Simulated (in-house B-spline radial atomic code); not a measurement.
**Am⁶²⁺: excited configurations**

Aim: the energies of several excited configurations of Am⁶²⁺ above a reference configuration, each from its own self-consistent run.

The numbers are computed with in-house B-spline radial atomic code version 1 (Dirac-Hartree-Fock, average of configuration, Fermi nucleus, basis-set limit), except any that are marked as measured or tabulated.

### Step 1. The atom as given

| Quantity | Value |
| --- | --- |
| element | americium (Z = 95) |
| charge | +62 |
| electrons | 33 |
| configuration | [Ar] 3d10 4s2 4p3 |
| Hamiltonian | Dirac-Coulomb |
| nucleus | Fermi, rms radius 5.905 fm |

The outer shells:

[Ar] 3d10 4s2 4p3
```
[Ar] core
3d [↑↓][↑↓][↑↓][↑↓][↑↓]
4s [↑↓]
4p [↑ ][↑ ][↑ ]
```

The boxes draw the filling by Hund's rule, which heavy ions in jj coupling don't follow; these runs average over all states of the configuration.

Input settings:

```ini
Z = 95
electrons = 33.0
configuration = [Ar] 3d10 4s2 4p3
hamiltonian = dirac
method = hf
spin_polarised = False
nucleus = fermi
rms_radius = 5.9048
mass_number = 243
atomic_mass = 243.061379889
speed_of_light = 137.035999084
```

This reference run was done before. Its total energy is -27213.049683 hartree, and its levels are (the highest eight at most):

```
orbital  occupation  energy (eV)  <r> (bohr)
  3s1/2           2     -9788.99      0.1377
  3p1/2           2     -9414.89      0.1291
  3p3/2           4     -8312.56      0.1467
  3d3/2           4     -7749.96      0.1261
  3d5/2           6     -7529.20      0.1313
  4s1/2           2     -4737.28      0.2747
  4p1/2           1     -4575.10      0.2693
  4p3/2           2     -4199.49      0.2942
```

### Step 2. [Ar] 3d10 4s1 4p3 7g1

Settings: those of step 1 with these lines changed.

```diff
@@ -2,3 +2,3 @@
 electrons = 33.0
-configuration = [Ar] 3d10 4s2 4p3
+configuration = [Ar] 3d10 4s1 4p3 7g1
 hamiltonian = dirac
```

The program writes no log. Results of the run, from its result record (rounded, main fields):

```text
status: converged
iterations: 8
energy [hartree]: {"total": -27080.0585174, "kinetic": 34376.6113097, "nuclear": -65479.2813665, "coulomb": 4360.23536657, "exact_exchange": -337.623827187}
breit [hartree]: {"gaunt": 44.29881, "retardation": -4.480553, "frequency_dependence": -1.158492}
qed [hartree]: {"self_energy": 38.7665, "uehling": -10.16908, "wichmann_kroll": 0.561422}
total_with_corrections [hartree]: -27012.2031317
orbitals [hartree, bohr; first row names the columns]:
  - ["name", "occ", "eps", "<r>"]
  - ["1s1/2", 2.0, -4770.9566, 0.013014]
  - ["2s1/2", 2.0, -1023.4069, 0.053671]
  - ["2p1/2", 2.0, -992.55313, 0.043303]
  - ["2p3/2", 4.0, -826.53422, 0.053848]
  - ["3s1/2", 2.0, -362.17623, 0.13774]
  - ["3p1/2", 2.0, -348.57579, 0.12902]
  - ["3p3/2", 4.0, -307.97627, 0.14649]
  - ["3d3/2", 4.0, -287.423, 0.12594]
  - ["3d5/2", 6.0, -279.28378, 0.1311]
  - ["4s1/2", 1.0, -176.07592, 0.27374]
  - ["4p1/2", 1.0, -169.78127, 0.26839]
  - ["4p3/2", 2.0, -155.86762, 0.29321]
  - ["7g7/2", 0.44444, -41.120333, 0.98763]
  - ["7g9/2", 0.55556, -41.048861, 0.98984]
sum_r [bohr^k]: {"-1": 689.4485, "1": 4.962611, "2": 1.871287}
energy_minus_base [hartree]: 132.991165
energy_minus_base_with_corrections [hartree]: 132.646253
```

It took 0.78 s on 1 thread, shared host.

energy_minus_base is the energy less that of the reference run.

### Step 3. Configuration [Ar] 3d10 4s1 4p3 6d1

Settings: those of step 2 with these lines changed.

```diff
@@ -2,3 +2,3 @@
 electrons = 33.0
-configuration = [Ar] 3d10 4s1 4p3 7g1
+configuration = [Ar] 3d10 4s1 4p3 6d1
 hamiltonian = dirac
```

Result record:

```text
status: converged
iterations: 8
energy [hartree]: {"total": -27099.3556152, "kinetic": 34396.9491782, "nuclear": -65533.4102607, "coulomb": 4374.93784058, "exact_exchange": -337.832373254}
breit [hartree]: {"gaunt": 44.33189, "retardation": -4.487276, "frequency_dependence": -1.158511}
qed [hartree]: {"self_energy": 38.76619, "uehling": -10.16875, "wichmann_kroll": 0.5614042}
total_with_corrections [hartree]: -27031.473922
orbitals [hartree, bohr; first row names the columns]:
  - ["name", "occ", "eps", "<r>"]
  - ["1s1/2", 2.0, -4770.3813, 0.013014]
  - ["2s1/2", 2.0, -1022.8679, 0.053673]
  - ["2p1/2", 2.0, -992.00258, 0.043305]
  - ["2p3/2", 4.0, -825.99723, 0.053851]
  - ["3s1/2", 2.0, -361.75412, 0.13776]
  - ["3p1/2", 2.0, -348.14305, 0.12905]
  - ["3p3/2", 4.0, -307.5632, 0.14652]
  - ["3d3/2", 4.0, -286.98677, 0.12597]
  - ["3d5/2", 6.0, -278.85381, 0.13113]
  - ["4s1/2", 1.0, -175.74087, 0.27381]
  - ["4p1/2", 1.0, -169.44373, 0.26847]
  - ["4p3/2", 2.0, -155.5387, 0.29331]
  - ["6d3/2", 0.4, -60.822929, 0.73024]
  - ["6d5/2", 0.6, -60.082246, 0.73992]
sum_r [bohr^k]: {"-1": 690.0183, "1": 4.710725, "2": 1.375355}
energy_minus_base [hartree]: 113.694068
energy_minus_base_with_corrections [hartree]: 113.375463
```

It took 0.62 s on 1 thread, shared host.

Radial density 4πr²n(r) and radial functions P(r) = rR(r):

```
r (bohr)      4πr²n    4s1/2    4p3/2    6d5/2
 0.00128      36.83   0.4211   0.0129   0.0001
 0.00191      58.40   0.5196   0.0266   0.0002
 0.00285      87.15   0.6129   0.0538   0.0005
 0.00425      119.1   0.6712   0.1062   0.0017
 0.00635      143.9   0.6417   0.2033   0.0050
 0.00948      148.1   0.4511   0.3681   0.0146
  0.0141      133.9   0.0436   0.6100   0.0404
  0.0211      134.3  -0.5438   0.8870   0.1051
  0.0315      169.2  -0.9882   1.0013   0.2433
  0.0471      173.7  -0.7099   0.5994   0.4733
  0.0703      136.8   0.5167  -0.4757   0.6761
   0.105      158.8   1.4485  -1.3858   0.4722
   0.157      114.1   0.1431  -0.4729  -0.3910
   0.234      38.00  -2.0696   1.7186  -0.7700
   0.349      14.78  -1.7743   1.9432   0.6407
   0.521      1.030  -0.3739   0.5408   0.4388
   0.778      2.257  -0.0139   0.0290  -1.4946
    1.16     0.2698   0.0000   0.0002  -0.5321
    1.73  0.0002177   0.0000   0.0000  -0.0155
    2.59  3.553e-10   0.0000   0.0000   0.0000
```

Clear maxima of the radial density (full grid of the record): 0.0078, 0.038, 0.10, 0.78 bohr.

### Step 4. Configuration [Ar] 3d10 4s2 4p2 7f1

Settings: those of step 3 with these lines changed.

```diff
@@ -2,3 +2,3 @@
 electrons = 33.0
-configuration = [Ar] 3d10 4s1 4p3 6d1
+configuration = [Ar] 3d10 4s2 4p2 7f1
 hamiltonian = dirac
```

Result record:

```text
status: converged
iterations: 8
energy [hartree]: {"total": -27096.2303475, "kinetic": 34422.1301115, "nuclear": -65543.4776337, "coulomb": 4365.21694652, "exact_exchange": -340.099771719}
breit [hartree]: {"gaunt": 44.26976, "retardation": -4.470252, "frequency_dependence": -1.144339}
qed [hartree]: {"self_energy": 38.93977, "uehling": -10.22055, "wichmann_kroll": 0.5640189}
total_with_corrections [hartree]: -27028.255011
orbitals [hartree, bohr; first row names the columns]:
  - ["name", "occ", "eps", "<r>"]
  - ["1s1/2", 2.0, -4770.8782, 0.013014]
  - ["2s1/2", 2.0, -1023.373, 0.053664]
  - ["2p1/2", 2.0, -992.43427, 0.043304]
  - ["2p3/2", 4.0, -826.41637, 0.053849]
  - ["3s1/2", 2.0, -362.187, 0.13762]
  - ["3p1/2", 2.0, -348.45564, 0.12905]
  - ["3p3/2", 4.0, -307.87322, 0.14653]
  - ["3d3/2", 4.0, -287.32014, 0.12596]
  - ["3d5/2", 6.0, -279.18462, 0.13112]
  - ["4s1/2", 2.0, -175.69966, 0.27395]
  - ["4p1/2", 0.66667, -169.97136, 0.26842]
  - ["4p3/2", 1.3333, -156.07952, 0.2931]
  - ["7f5/2", 0.42857, -42.184161, 1.0234]
  - ["7f7/2", 0.57143, -42.020737, 1.028]
sum_r [bohr^k]: {"-1": 690.1253, "1": 4.989066, "2": 1.94696}
energy_minus_base [hartree]: 116.819335
energy_minus_base_with_corrections [hartree]: 116.594374
```

Run time: 0.68 s. Hardware: 1 thread, shared host.

### Step 5. [Ar] 3d10 4s1 4p3 6f1

Settings: those of step 4 with these lines changed.

```diff
@@ -2,3 +2,3 @@
 electrons = 33.0
-configuration = [Ar] 3d10 4s2 4p2 7f1
+configuration = [Ar] 3d10 4s1 4p3 6f1
 hamiltonian = dirac
```

Result record:

```text
status: converged
iterations: 8
energy [hartree]: {"total": -27096.6184584, "kinetic": 34393.2988491, "nuclear": -65527.5282316, "coulomb": 4375.47449549, "exact_exchange": -337.863571396}
breit [hartree]: {"gaunt": 44.31034, "retardation": -4.483719, "frequency_dependence": -1.15833}
qed [hartree]: {"self_energy": 38.76554, "uehling": -10.16889, "wichmann_kroll": 0.5614114}
total_with_corrections [hartree]: -27028.7553315
orbitals [hartree, bohr; first row names the columns]:
  - ["name", "occ", "eps", "<r>"]
  - ["1s1/2", 2.0, -4770.4449, 0.013014]
  - ["2s1/2", 2.0, -1022.8896, 0.053672]
  - ["2p1/2", 2.0, -992.03639, 0.043304]
  - ["2p3/2", 4.0, -826.01741, 0.053848]
  - ["3s1/2", 2.0, -361.71254, 0.13776]
  - ["3p1/2", 2.0, -348.10592, 0.12904]
  - ["3p3/2", 4.0, -307.5221, 0.14652]
  - ["3d3/2", 4.0, -286.95147, 0.12597]
  - ["3d5/2", 6.0, -278.81607, 0.13112]
  - ["4s1/2", 1.0, -175.7055, 0.27383]
  - ["4p1/2", 1.0, -169.40785, 0.26849]
  - ["4p3/2", 2.0, -155.50694, 0.29333]
  - ["6f5/2", 0.42857, -57.788574, 0.72084]
  - ["6f7/2", 0.57143, -57.530839, 0.72481]
sum_r [bohr^k]: {"-1": 689.9564, "1": 4.697754, "2": 1.35795}
energy_minus_base [hartree]: 116.431225
energy_minus_base_with_corrections [hartree]: 116.094053
```

Wall time 0.68 s (1 thread, shared host).

### Step 6. Run with [Ar] 3d10 4s2 4p2 6p1

Settings: those of step 5 with these lines changed.

```diff
@@ -2,3 +2,3 @@
 electrons = 33.0
-configuration = [Ar] 3d10 4s1 4p3 6f1
+configuration = [Ar] 3d10 4s2 4p2 6p1
 hamiltonian = dirac
```

Result record:

```text
status: converged
iterations: 8
energy [hartree]: {"total": -27118.4479802, "kinetic": 34449.7788222, "nuclear": -65608.2744013, "coulomb": 4380.29732841, "exact_exchange": -340.249729518}
breit [hartree]: {"gaunt": 44.32715, "retardation": -4.479148, "frequency_dependence": -1.147096}
qed [hartree]: {"self_energy": 38.94739, "uehling": -10.22123, "wichmann_kroll": 0.564071}
total_with_corrections [hartree]: -27050.4199026
orbitals [hartree, bohr; first row names the columns]:
  - ["name", "occ", "eps", "<r>"]
  - ["1s1/2", 2.0, -4770.2337, 0.013014]
  - ["2s1/2", 2.0, -1022.8483, 0.053666]
  - ["2p1/2", 2.0, -991.88977, 0.043307]
  - ["2p3/2", 4.0, -825.89579, 0.053852]
  - ["3s1/2", 2.0, -361.75184, 0.13763]
  - ["3p1/2", 2.0, -348.01772, 0.12905]
  - ["3p3/2", 4.0, -307.44382, 0.14654]
  - ["3d3/2", 4.0, -286.87508, 0.12598]
  - ["3d5/2", 6.0, -278.74313, 0.13114]
  - ["4s1/2", 2.0, -175.31505, 0.27399]
  - ["4p1/2", 0.66667, -169.58788, 0.26839]
  - ["4p3/2", 1.3333, -155.70199, 0.29308]
  - ["6p1/2", 0.33333, -66.619877, 0.69502]
  - ["6p3/2", 0.66667, -63.15341, 0.73412]
sum_r [bohr^k]: {"-1": 690.8074, "1": 4.684405, "2": 1.339274}
energy_minus_base [hartree]: 94.6017027
energy_minus_base_with_corrections [hartree]: 94.4294823
```

Run time: 0.53 s. Hardware: 1 thread, shared host.

### Step 7. Energies above the reference

| net move | configuration | energy above the reference (eV) | with Breit, QED, recoil (eV) | largest <r> (bohr) |
| --- | --- | --- | --- | --- |
| 4p → 6p | [Ar] 3d10 4s2 4p2 6p1 | 2574.24 | 2569.56 | 0.734 |
| 4s → 6d | [Ar] 3d10 4s1 4p3 6d1 | 3093.77 | 3085.10 | 0.740 |
| 4s → 6f | [Ar] 3d10 4s1 4p3 6f1 | 3168.26 | 3159.08 | 0.725 |
| 4p → 7f | [Ar] 3d10 4s2 4p2 7f1 | 3178.82 | 3172.69 | 1.03 |
| 4s → 7g | [Ar] 3d10 4s1 4p3 7g1 | 3618.87 | 3609.49 | 0.990 |

Quantum defects of the promoted electron, δ = n − ζ/√(−2ε) with ζ = 63 and ε its orbital energy in hartree:

| promotion | δ |
| --- | --- |
| 4p → 6p | 0.445 |
| 4s → 6d | 0.267 |
| 4s → 6f | 0.132 |
| 4p → 7f | 0.134 |
| 4s → 7g | 0.050 |

The energies run from 2574.24 eV (4p → 6p) to 3618.87 eV (4s → 7g). Of those tabulated, the defect is largest for 6p (0.44) and least for 7g (0.05). Two partly filled shells share a symmetry and can mix in the average, which may lower the energy, for: 4p → 6p. These are averages over configurations, without correlation, not spectroscopic levels.
